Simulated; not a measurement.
# GaH₂+ (triplet): from Hartree-Fock to the top rungs at distance Ga1–H2 = 1.630 Å, cc-pVTZ

Aim: climb from Hartree-Fock through coupled cluster and multireference methods for GaH₂+ (triplet) at one geometry and basis, and see what each rung misses.

Method: cc-pVTZ, core rule «outside noble gas», up to 14 orbitals frozen; program: unnamed code, Gaussian basis.

The runs, in order: UHF; CCSD(T) on ROHF; CCSD(T) on UHF; BCCD(T) on ROHF; CISD; CCSDT(Q) on ROHF; CCSDT(Q) on UHF; CASSCF and MRCISD+Q, 4 electrons in 4 orbitals; CASSCF and NEVPT2, 4 electrons in 4 orbitals; CASSCF and MRCISD+Q, 4 electrons in 6 orbitals; CASSCF and NEVPT4(SD), 4 electrons in 6 orbitals; CASSCF and NEVPT2, 4 electrons in 6 orbitals; Full CI.

24 further runs of the same task are left out: 3 for a known fault of the program, 16 that didn't finish, 5 set aside as unsound or not needed.

### Step 1. The system

The geometry derives from a PBE0/def2-TZVP stationary point (not a proven minimum). One bond is set to the value named and the two fragments are kept rigid. No spin-orbit coupling is included. The filled d shell of Ga may be among the frozen orbitals whatever the setting's name suggests; the logs give the count.

3 atoms, charge 1, spin multiplicity 3.

Atoms are counted from 1 here; the program's logs count them from 0.

Bond lengths: Ga1–H2 1.630 Å, Ga1–H3 1.768 Å. Angles: H2–Ga1–H3 71.9°.

In the tables R marks a restricted open-shell determinant and U an unrestricted one; 'pair' is the active space of 4 electrons in 4 orbitals; 'valence' is the active space of 4 electrons in 6 orbitals; energies count from the table's Hartree-Fock row.

### Step 2. UHF

Input file in.yaml:

```yaml
crystal:
  periodic: [false, false, false]
  atoms:
    - {symbol: Ga, position_ang: [0.000000, 0.001140, -0.038647]}
    - {symbol: H, position_ang: [0.000000, 0.958267, 1.280750]}
    - {symbol: H, position_ang: [0.000000, -1.037112, 1.392579]}
basis:
  gaussian: {orbitals: cc-pVTZ}
total_charge: 1
magnetization: {spin_polarized: true, initial_magnetization: 2}
hamiltonian: {xc: hf}
output: {orbitals: {seedname: orbitals}}
```

On the command line:

```
dft run in.yaml --threads 1 --pin off --events-out ev --progress --plain --max-ram 2393MiB
```

Log:

```text
Functional definition: HF
  name "HF"
  cite "Fock, Z. Phys. 61, 126 (1930) doi:10.1007/BF01340294"
  parent pbe
  exchange = exact_x
  correlation = 0
585 factors; their error is unknown
mean field evaluation 1: about -52354.9243 eV, gradient 6.8e0 eV
mean field evaluation 2: about -52355.4585 eV, gradient 2.6e0 eV
mean field evaluation 4: about -52355.5865 eV, gradient 3.2e-1 eV
mean field evaluation 8: about -52356.4124 eV, gradient 3.3e-1 eV
mean field -52356.41294309 eV, -1924.0626872073 hartree, gradient 2.7e-5 eV, S^2 2.040515; 0 other end points of the search recorded, 0 dependent functions left out
reference -52356.41294309 eV, -1924.0626872073 hartree; 17, 15 occupied and 54, 56 virtual orbitals, 585 factors
Total energy: -52356.41294309 eV, -1924.0626872073 hartree
```

Wall time 0.6 s (1 thread of Intel Xeon Platinum 8259CL at 2.50GHz, shared host).

From the report: ⟨S²⟩ of the determinant 2.041 (pure triplet: 2.00).

### Step 3. CCSD(T) on ROHF

Changes to in.yaml since step 2:

```diff
@@ -9,4 +9,4 @@
 total_charge: 1
-magnetization: {spin_polarized: true, initial_magnetization: 2}
-hamiltonian: {xc: hf}
-output: {orbitals: {seedname: orbitals}}
+magnetization: {spin_polarized: false, initial_magnetization: 2}
+correlation: {method: ccsd_t, electrons: outside_noble_gas}
+output: {forces: true}
```

Launched as before.

Log, cut to the lines that bear on the results:

```text
Functional definition: HF
  name "HF"
  cite "Fock, Z. Phys. 61, 126 (1930) doi:10.1007/BF01340294"
  parent pbe
[...]
437 factors; integrals over basis functions are off by at most 9.0e-4 eV
[...]
mean field -52356.10253337 eV, -1924.0512798606 hartree, gradient 2.3e-6 eV, S^2 2.000000; 0 other end points of the search recorded, 0 dependent functions left out
[...]
14 core orbitals not correlated: weight in the atoms' cores, before any rotation towards them, 0.999 or more for the frozen orbitals, at most 0.001 for the correlated occupied ones
reference -52356.10253337 eV, -1924.0512798606 hartree; 3, 1 occupied and 54, 56 virtual orbitals, 437 factors
second order -1.20774567 eV of doubles, -0.14864532 eV of singles
cycle   1  -1.60314582 eV  change   -2.4e-1 eV  update   5.2e-2
[...]
cycle  12  -1.77397509 eV  change    5.9e-7 eV  update   7.6e-7
perturbative correction -0.03580426 eV, -0.0013157824 hartree
[...]
Total energy: -52357.91231273 eV, -1924.1177880251 hartree
Atom 0 at     0.000000     0.001140    -0.038647 Å, force    -0.000000    -0.340455    -1.046071 eV/Å
Atom 1 at     0.000000     0.958267     1.280750 Å, force     0.000000     0.441058     0.763780 eV/Å
Atom 2 at     0.000000    -1.037112     1.392579 Å, force     0.000000    -0.100603     0.282291 eV/Å
Dipole moment:     0.000000    -0.030614     0.141404 e Å
```

It took 5.5 s on 1 thread of Intel Xeon Platinum 8259CL at 2.50GHz, shared host; peak memory 0.25 GiB.

From the report: correlation -1.8098 eV; T1 0.047; largest double amplitude 0.08.

### Step 4. CCSD(T) on UHF

Changes to in.yaml since step 3:

```diff
@@ -9,3 +9,3 @@
 total_charge: 1
-magnetization: {spin_polarized: false, initial_magnetization: 2}
+magnetization: {spin_polarized: true, initial_magnetization: 2}
 correlation: {method: ccsd_t, electrons: outside_noble_gas}
```

Launched as before.

Log, cut to the lines that bear on the results:

```text
Functional definition: HF
  name "HF"
  cite "Fock, Z. Phys. 61, 126 (1930) doi:10.1007/BF01340294"
  parent pbe
[...]
437 factors; integrals over basis functions are off by at most 9.0e-4 eV
[...]
mean field -52356.41354548 eV, -1924.0627093446 hartree, gradient 3.9e-6 eV, S^2 2.040515; 0 other end points of the search recorded, 0 dependent functions left out
14 core orbitals not correlated: weight in the atoms' cores, before any rotation towards them, 0.998 or more for the frozen orbitals, at most 0.001 for the correlated occupied ones
reference -52356.41354548 eV, -1924.0627093446 hartree; 3, 1 occupied and 54, 56 virtual orbitals, 437 factors
second order -1.06538681 eV of doubles, -0.00000000 eV of singles
cycle   1  -1.30153958 eV  change   -2.4e-1 eV  update   5.1e-2
[...]
cycle  12  -1.48702519 eV  change    1.5e-6 eV  update   7.3e-7
perturbative correction -0.02817243 eV, -0.0010353178 hartree
[...]
Total energy: -52357.92874310 eV, -1924.1183918303 hartree
Atom 0 at     0.000000     0.001140    -0.038647 Å, force    -0.000000    -0.335731    -1.024137 eV/Å
Atom 1 at     0.000000     0.958267     1.280750 Å, force     0.000000     0.431034     0.749541 eV/Å
Atom 2 at     0.000000    -1.037112     1.392579 Å, force     0.000000    -0.095303     0.274596 eV/Å
Dipole moment:     0.000000    -0.031045     0.141375 e Å
```

Wall time 4.8 s (1 thread of Intel Xeon Platinum 8259CL at 2.50GHz, shared host); peak memory 0.25 GiB.

From the report: ⟨S²⟩ of the determinant 2.041 (pure triplet: 2.00); correlation -1.5152 eV; T1 0.024; largest double amplitude 0.09.

### Step 5. BCCD(T) on ROHF

Changes to in.yaml since step 4:

```diff
@@ -9,4 +9,3 @@
 total_charge: 1
-magnetization: {spin_polarized: true, initial_magnetization: 2}
-correlation: {method: ccsd_t, electrons: outside_noble_gas}
-output: {forces: true}
+magnetization: {spin_polarized: false, initial_magnetization: 2}
+correlation: {method: bccd_t, electrons: outside_noble_gas}
```

Same command.

Log, cut to the lines that bear on the results:

```text
Functional definition: HF
  name "HF"
  cite "Fock, Z. Phys. 61, 126 (1930) doi:10.1007/BF01340294"
  parent pbe
[...]
437 factors; integrals over basis functions are off by at most 9.0e-4 eV
[...]
mean field -52356.10253337 eV, -1924.0512798606 hartree, gradient 2.3e-6 eV, S^2 2.000000; 0 other end points of the search recorded, 0 dependent functions left out
[...]
14 core orbitals not correlated: weight in the atoms' cores, before any rotation towards them, 0.999 or more for the frozen orbitals, at most 0.001 for the correlated occupied ones
reference -52356.10253337 eV, -1924.0512798606 hartree; 3, 1 occupied and 54, 56 virtual orbitals, 437 factors
second order -1.20774567 eV of doubles, -0.14864532 eV of singles
cycle   1  -1.62610022 eV  change   -2.7e-1 eV  update   5.2e-2
[...]
cycle  11  -1.77800263 eV  change   -1.1e-6 eV  update   2.9e-6
perturbative correction -0.03172339 eV, -0.0011658130 hartree
Total energy: -52357.91225939 eV, -1924.1177860650 hartree
```

It took 2.6 s on 1 thread of Intel Xeon Platinum 8259CL at 2.50GHz, shared host.

From the report: correlation -1.8097 eV; largest double amplitude 0.09.

### Step 6. CISD

Changes to in.yaml since step 5:

```diff
@@ -10,2 +10,2 @@
 magnetization: {spin_polarized: false, initial_magnetization: 2}
-correlation: {method: bccd_t, electrons: outside_noble_gas}
+correlation: {active_space: {ras: {orbitals: [1, 2, 54], electrons: 4, max_holes: 2, max_particles: 2}, fixed_orbitals: true}}
```

The command is unchanged.

Log:

```text
Functional definition: HF
  name "HF"
  cite "Fock, Z. Phys. 61, 126 (1930) doi:10.1007/BF01340294"
  parent pbe
  exchange = exact_x
  correlation = 0
437 factors; integrals over basis functions are off by at most 9.0e-4 eV
mean field evaluation 1: about -52355.6968 eV, gradient 6.0e0 eV
mean field evaluation 2: about -52355.6984 eV, gradient 6.0e0 eV
mean field evaluation 4: about -52356.0738 eV, gradient 6.6e-1 eV
mean field evaluation 8: about -52356.1005 eV, gradient 1.7e-1 eV
mean field -52356.10253337 eV, -1924.0512798606 hartree, gradient 2.3e-6 eV, S^2 2.000000; 0 other end points of the search recorded, 0 dependent functions left out
reference -52356.10253337 eV, -1924.0512798606 hartree; 17, 15 occupied and 54, 56 virtual orbitals, 437 factors
state -52357.88173446 eV, -1924.1166642944 hartree
Total energy: -52357.88173446 eV, -1924.1166642944 hartree
```

It took 1.7 s on 1 thread of Intel Xeon Platinum 8259CL at 2.50GHz, shared host.

From the report: 19,935 determinants.

### Step 7. CCSDT(Q) on ROHF

Changes to in.yaml since step 6:

```diff
@@ -10,2 +10,2 @@
 magnetization: {spin_polarized: false, initial_magnetization: 2}
-correlation: {active_space: {ras: {orbitals: [1, 2, 54], electrons: 4, max_holes: 2, max_particles: 2}, fixed_orbitals: true}}
+correlation: {method: ccsdt_q, electrons: outside_noble_gas}
```

The command is unchanged.

Log, cut to the lines that bear on the results:

```text
Functional definition: HF
  name "HF"
  cite "Fock, Z. Phys. 61, 126 (1930) doi:10.1007/BF01340294"
  parent pbe
[...]
845 factors; integrals over basis functions are off by at most 2.1e-7 eV
[...]
mean field -52356.10255051 eV, -1924.0512804905 hartree, gradient 1.8e-6 eV, S^2 2.000000; 0 other end points of the search recorded, 0 dependent functions left out
[...]
14 core orbitals not correlated: weight in the atoms' cores, before any rotation towards them, 0.999 or more for the frozen orbitals, at most 0.001 for the correlated occupied ones
reference -52356.10255051 eV, -1924.0512804905 hartree; 3, 1 occupied and 54, 56 virtual orbitals, 845 factors
second order -1.20775626 eV of doubles, -0.14864559 eV of singles
cycle   1  -1.60314133 eV  change   -2.4e-1 eV  update   5.4e-2
[...]
cycle  14  -1.82024414 eV  change   -3.1e-8 eV  update   1.6e-7
perturbative correction -0.00037928 eV, -0.0000139384 hartree
Total energy: -52357.92317394 eV, -1924.1181871674 hartree
```

Wall time 15 s (1 thread of Intel Xeon Platinum 8259CL at 2.50GHz, shared host); peak memory 0.37 GiB.

From the report: correlation -1.8206 eV; T1 0.048; largest double amplitude 0.09.

### Step 8. CCSDT(Q) on UHF

Changes to in.yaml since step 7:

```diff
@@ -9,3 +9,3 @@
 total_charge: 1
-magnetization: {spin_polarized: false, initial_magnetization: 2}
+magnetization: {spin_polarized: true, initial_magnetization: 2}
 correlation: {method: ccsdt_q, electrons: outside_noble_gas}
```

Same command.

Log, cut to the lines that bear on the results:

```text
Functional definition: HF
  name "HF"
  cite "Fock, Z. Phys. 61, 126 (1930) doi:10.1007/BF01340294"
  parent pbe
[...]
845 factors; integrals over basis functions are off by at most 2.1e-7 eV
[...]
mean field -52356.41356338 eV, -1924.0627100025 hartree, gradient 3.1e-6 eV, S^2 2.040516; 0 other end points of the search recorded, 0 dependent functions left out
14 core orbitals not correlated: weight in the atoms' cores, before any rotation towards them, 0.998 or more for the frozen orbitals, at most 0.001 for the correlated occupied ones
reference -52356.41356338 eV, -1924.0627100025 hartree; 3, 1 occupied and 54, 56 virtual orbitals, 845 factors
second order -1.06539613 eV of doubles, -0.00000000 eV of singles
cycle   1  -1.30153487 eV  change   -2.4e-1 eV  update   5.3e-2
[...]
cycle  14  -1.52545760 eV  change   -6.7e-8 eV  update   1.9e-7
perturbative correction -0.00031335 eV, -0.0000115155 hartree
Total energy: -52357.93933434 eV, -1924.1187810509 hartree
```

Run time: 14 s. Hardware: 1 thread of Intel Xeon Platinum 8259CL at 2.50GHz, shared host; peak memory 0.37 GiB.

From the report: ⟨S²⟩ of the determinant 2.041 (pure triplet: 2.00); correlation -1.5258 eV; T1 0.025; largest double amplitude 0.09.

### Step 9. CASSCF and MRCISD+Q, 4 electrons in 4 orbitals

Changes to in.yaml since step 8:

```diff
@@ -9,3 +9,3 @@
 total_charge: 1
-magnetization: {spin_polarized: true, initial_magnetization: 2}
-correlation: {method: ccsdt_q, electrons: outside_noble_gas}
+magnetization: {spin_polarized: false, initial_magnetization: 2}
+correlation: {method: fic_mrcisd_q, electrons: outside_noble_gas, active_space: {window: {electrons: 4, orbitals: 4}}}
```

Same command.

Log, cut to the lines that bear on the results:

```text
Functional definition: HF
  name "HF"
  cite "Fock, Z. Phys. 61, 126 (1930) doi:10.1007/BF01340294"
  parent pbe
[...]
437 factors; integrals over basis functions are off by at most 9.0e-4 eV
[...]
mean field -52356.10253337 eV, -1924.0512798606 hartree, gradient 2.3e-6 eV, S^2 2.000000; 0 other end points of the search recorded, 0 dependent functions left out
reference -52356.10253337 eV, -1924.0512798606 hartree; 17, 15 occupied and 54, 56 virtual orbitals, 437 factors
state -52356.68790799 eV, -1924.0727919811 hartree
contracted CI cycle   1: correlation 0.00000000 eV, 0.0000000000 hartree, residual 7.87e0 eV
contracted CI cycle   2: correlation -1.09757397 eV, -0.0403350996 hartree, residual 2.33e0 eV
contracted CI cycle   3: correlation -1.17828861 eV, -0.0433013076 hartree, residual 6.59e-1 eV
contracted CI cycle   4: correlation -1.18576037 eV, -0.0435758900 hartree, residual 2.23e-1 eV
contracted CI cycle   5: correlation -1.18647793 eV, -0.0436022596 hartree, residual 6.45e-2 eV
contracted CI cycle   6: correlation -1.18654469 eV, -0.0436047130 hartree, residual 2.16e-2 eV
contracted CI cycle   7: correlation -1.18655224 eV, -0.0436049906 hartree, residual 7.32e-3 eV
contracted CI cycle   8: correlation -1.18655313 eV, -0.0436050234 hartree, residual 2.24e-3 eV
contracted CI cycle   9: correlation -1.18655321 eV, -0.0436050261 hartree, residual 6.76e-4 eV
state -52356.68790799 eV, -1924.0727919811 hartree; corrected -52357.92471210 eV, -1924.1182436936 hartree
Total energy: -52357.92471210 eV, -1924.1182436936 hartree
```

It took 2.9 s on 1 thread of Intel Xeon Platinum 8259CL at 2.50GHz, shared host.

From the report: 36 determinants; active occupations 1.97, 1.00, 1.00, 0.03.

### Step 10. CASSCF and NEVPT2, 4 electrons in 4 orbitals

Changes to in.yaml since step 9:

```diff
@@ -10,2 +10,2 @@
 magnetization: {spin_polarized: false, initial_magnetization: 2}
-correlation: {method: fic_mrcisd_q, electrons: outside_noble_gas, active_space: {window: {electrons: 4, orbitals: 4}}}
+correlation: {method: sc_nevpt2, electrons: outside_noble_gas, active_space: {window: {electrons: 4, orbitals: 4}}}
```

Same command.

Log:

```text
Functional definition: HF
  name "HF"
  cite "Fock, Z. Phys. 61, 126 (1930) doi:10.1007/BF01340294"
  parent pbe
  exchange = exact_x
  correlation = 0
437 factors; integrals over basis functions are off by at most 9.0e-4 eV
mean field evaluation 1: about -52355.6968 eV, gradient 6.0e0 eV
mean field evaluation 2: about -52355.6984 eV, gradient 6.0e0 eV
mean field evaluation 4: about -52356.0738 eV, gradient 6.6e-1 eV
mean field evaluation 8: about -52356.1005 eV, gradient 1.7e-1 eV
mean field -52356.10253337 eV, -1924.0512798606 hartree, gradient 2.3e-6 eV, S^2 2.000000; 0 other end points of the search recorded, 0 dependent functions left out
reference -52356.10253337 eV, -1924.0512798606 hartree; 17, 15 occupied and 54, 56 virtual orbitals, 437 factors
state -52356.68790799 eV, -1924.0727919811 hartree
state -52356.68790799 eV, -1924.0727919811 hartree; corrected -52357.50085526 eV, -1924.1026672420 hartree
Total energy: -52357.50085526 eV, -1924.1026672420 hartree
```

Run time: 2.5 s. Hardware: 1 thread of Intel Xeon Platinum 8259CL at 2.50GHz, shared host.

From the report: 36 determinants; active occupations 1.97, 1.00, 1.00, 0.03.

### Step 11. CASSCF and MRCISD+Q, 4 electrons in 6 orbitals

Changes to in.yaml since step 10:

```diff
@@ -10,2 +10,2 @@
 magnetization: {spin_polarized: false, initial_magnetization: 2}
-correlation: {method: sc_nevpt2, electrons: outside_noble_gas, active_space: {window: {electrons: 4, orbitals: 4}}}
+correlation: {method: fic_mrcisd_q, electrons: outside_noble_gas, active_space: {window: {electrons: 4, orbitals: 6}, shells: [{species: Ga, l: s, shell: 4}, {species: Ga, l: p, shell: 4}, {species: H, l: s, shell: 1}]}}
```

Same command.

Log, cut to the lines that bear on the results:

```text
Functional definition: HF
  name "HF"
  cite "Fock, Z. Phys. 61, 126 (1930) doi:10.1007/BF01340294"
  parent pbe
[...]
845 factors; integrals over basis functions are off by at most 2.1e-7 eV
[...]
mean field -52356.10255051 eV, -1924.0512804905 hartree, gradient 1.8e-6 eV, S^2 2.000000; 0 other end points of the search recorded, 0 dependent functions left out
reference -52356.10255051 eV, -1924.0512804905 hartree; 17, 15 occupied and 54, 56 virtual orbitals, 845 factors
state -52357.16943024 eV, -1924.0904875972 hartree
contracted CI cycle   1: correlation 0.00000000 eV, 0.0000000000 hartree, residual 6.81e0 eV
contracted CI cycle   2: correlation -0.70615904 eV, -0.0259508661 hartree, residual 1.58e0 eV
contracted CI cycle   3: correlation -0.73866327 eV, -0.0271453744 hartree, residual 3.39e-1 eV
contracted CI cycle   4: correlation -0.74022684 eV, -0.0272028345 hartree, residual 8.59e-2 eV
contracted CI cycle   5: correlation -0.74031385 eV, -0.0272060322 hartree, residual 1.91e-2 eV
contracted CI cycle   6: correlation -0.74031840 eV, -0.0272061995 hartree, residual 4.51e-3 eV
contracted CI cycle   7: correlation -0.74031864 eV, -0.0272062082 hartree, residual 9.83e-4 eV
state -52357.16943024 eV, -1924.0904875972 hartree; corrected -52357.92296824 eV, -1924.1181796080 hartree
Total energy: -52357.92296824 eV, -1924.1181796080 hartree
Checks for a lower state left out: starts, orbital_swaps
```

Run time: 3.8 s. Hardware: 1 thread of Intel Xeon Platinum 8259CL at 2.50GHz, shared host.

From the report: 125 determinants; active occupations 1.94, 1.01, 0.99, 0.03, 0.02, 0.02.

### Step 12. CASSCF and NEVPT4(SD), 4 electrons in 6 orbitals

Input file in.yaml:

```yaml
crystal:
  periodic: [false, false, false]
  atoms:
    - {symbol: Ga, position_ang: [0.000000, 0.001140, -0.038647]}
    - {symbol: H, position_ang: [0.000000, 0.958267, 1.280750]}
    - {symbol: H, position_ang: [0.000000, -1.037112, 1.392579]}
basis:
  gaussian: {orbitals: cc-pVTZ}
total_charge: 1
magnetization: {spin_polarized: false, initial_magnetization: 2}
correlation: {method: fic_nevpt4_sd, electrons: outside_noble_gas, active_space: {window: {electrons: 4, orbitals: 6}, shells: [{species: Ga, l: s, shell: 4}, {species: Ga, l: p, shell: 4}, {species: H, l: s, shell: 1}]}}
```

Launched as before.

Log:

```text
Functional definition: HF
  name "HF"
  cite "Fock, Z. Phys. 61, 126 (1930) doi:10.1007/BF01340294"
  parent pbe
  exchange = exact_x
  correlation = 0
845 factors; integrals over basis functions are off by at most 2.1e-7 eV
mean field evaluation 1: about -52355.6967 eV, gradient 6.0e0 eV
mean field evaluation 2: about -52355.6983 eV, gradient 6.0e0 eV
mean field evaluation 4: about -52356.0740 eV, gradient 6.6e-1 eV
mean field evaluation 8: about -52356.1005 eV, gradient 1.7e-1 eV
mean field evaluation 16: about -52356.1026 eV, gradient 1.8e-6 eV
mean field -52356.10255051 eV, -1924.0512804905 hartree, gradient 1.8e-6 eV, S^2 2.000000; 0 other end points of the search recorded, 0 dependent functions left out
reference -52356.10255051 eV, -1924.0512804905 hartree; 17, 15 occupied and 54, 56 virtual orbitals, 845 factors
state -52357.16943024 eV, -1924.0904875972 hartree
state -52357.16943024 eV, -1924.0904875972 hartree; corrected -52357.89635891 eV, -1924.1172017333 hartree
Total energy: -52357.89635891 eV, -1924.1172017333 hartree
Checks for a lower state left out: starts, orbital_swaps
```

Run time: 3.5 s. Hardware: 1 thread of Intel Xeon Platinum 8259CL at 2.50GHz, shared host.

From the report: 125 determinants; active occupations 1.94, 1.01, 0.99, 0.03, 0.02, 0.02.

(Continued in part 2 of 2.)
